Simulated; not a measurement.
Something may be wrong with this calculation of TeAs.

Contents of input.yaml:

```yaml
crystal:
  lattice:
    - [0.0, 2.967667, 2.967667]
    - [2.967667, 0.0, 2.967667]
    - [2.967667, 2.967667, 0.0]
  atoms:
    - { symbol: Te, spin: 0.5, position_ang: [2.967667, 2.967667, 2.967667] }
    - { symbol: As, position_ang: [0.0, 0.0, 0.0] }
hamiltonian:
  xc: { exchange: rpw86, correlation: pbe }
  pseudopotentials: { kind: paw, source: dft }
  dispersion: d3bj
  hubbard: { sites: [{ species: Te, l: p, u_eff: 40.0 }] }
magnetization:
  spin_polarized: true
kpoints:
  mp_grid: { grid: [8, 8, 8] }
scf:
  occupations: { method: gaussian, width: 0.025 }
  max_iter: 75
output:
  forces: true
  stress: true
  eigenvalues: true
  xc_energy_on_converged_density: [lda, pbe, pbesol, rpbe, revpbe, blyp, r2scan]
```

Potentials or basis: built-in PAW earlier set.

Command:

```sh
$ dft run input.yaml --threads 1 --pin off --max-ram 2560MiB --backend cpu --events-out ev --progress --plain --runs-dir out
```

Output:

```text
Warning: RAYON_NUM_THREADS=1 ignored (pool sized by the plan → 1); use --threads N
Te: projections on atomic orbitals take those of the free atom [Kr] 4d10 5s2 5p4, of charge +0.00 (hamiltonian.pseudopotentials.projection_atoms); the dataset's partial waves leave at most 2.6e-7 of an orbital's norm unspanned inside its sphere
As: projections on atomic orbitals take those of the free atom [Ar] 3d10 4s2 4p3, of charge +0.00 (hamiltonian.pseudopotentials.projection_atoms); the dataset's partial waves leave at most 7.8e-8 of an orbital's norm unspanned inside its sphere
Engine: dft, x86_64-unknown-linux-gnu
Pseudopotentials: kind: paw
Pseudopotential: Te, paw, valence charge 16, recommended cutoff 640 eV (normal), Te.paw
Pseudopotential: As, paw, valence charge 15, recommended cutoff 550 eV (normal), As.paw
Functional definition: unnamed
  exchange = rpw86_x
  correlation = pbe_c
Crystal: 2 atoms, lattice volume = 52.273 Å³
Basis set: ecut = 640 eV, 1917 PW (Γ), exchange–correlation on 72×72×72 points (8 copies of the dense FFT grid, shifted against one another)
Bands: 20, of which v1, the nominal top of the filled ones, is band 16 counted from 1 (15 counted from 0)
Symmetry: 48 space group operations
Space group: Fm-3m (ITA 225), of the structure as read, at distance tolerance 3.7e-5 Å
[... 116 lines left out ...]
  E_ewald      = -3309.658319
  E_disp       = -1.004642  (pairwise vdW)
  E_core_change = -1.007458  (= ΣΔE_core)
  E_smearing   = -0.000234  (= −TS)
  E_closure    = 0.000000  (closes the sum)
  Σ components = -11907.885868   (vs F -11907.885868, Δ=0.00e0)
--- Forces (eV/Å), atoms counted from 1 ---
  atom   1  Te     0.00000000    -0.00000000    -0.00000000
  atom   2  As    -0.00000000    -0.00000000     0.00000000
  max |Σ_I F_I| component: 2.50e-28 eV/Å
--- Stress (GPa, compression-positive) ---
       28.123883      -0.000000      -0.000000
        0.000000      28.123883      -0.000000
       -0.000000       0.000000      28.123883
  P = ⅓ Tr σ = 28.1239 GPa (281.239 kbar)
--- E_xc of listed functionals on the converged density (eV per cell; not total energies) ---
  on the closing iteration's output density plus the core of the run's pseudopotentials (for a meta-GGA, its output tau too, plus the cores' where a run under it adds that), as the run's own E_xc is; on PAW an entry holds the one-centre parts besides; self-consistent for {"exchange":"rpw86","correlation":"pbe","exx":null} alone
  E_xc = -6841.825227  lda
  E_xc = -7077.327798  pbe
  E_xc = -6955.625673  pbesol
  E_xc = -7092.043940  rpbe
  E_xc = -7087.808089  revpbe
  E_xc = -7105.124440  blyp
  E_xc = -7099.963596  r2scan
[... 5 lines left out ...]
Occupation matrices written to <dir>
```

Question: Diagnose the run.

Answer: The run converged. The input holds a flaw that was put in on purpose: an enormous or negative U (hamiltonian.hubbard = {"sites": [{"species": "Te", "l": "p", "u_eff": 40.0}]}). The program doesn't stop on it, so the numbers can't be trusted though the run ends normally.

The run behind this (2 atoms in its input) took 16 s (wall time) on one thread of AMD EPYC 9B45 (Zen 5), with a peak memory of 0.52 GiB. The host was shared, so the time is rough. The program was a development build.
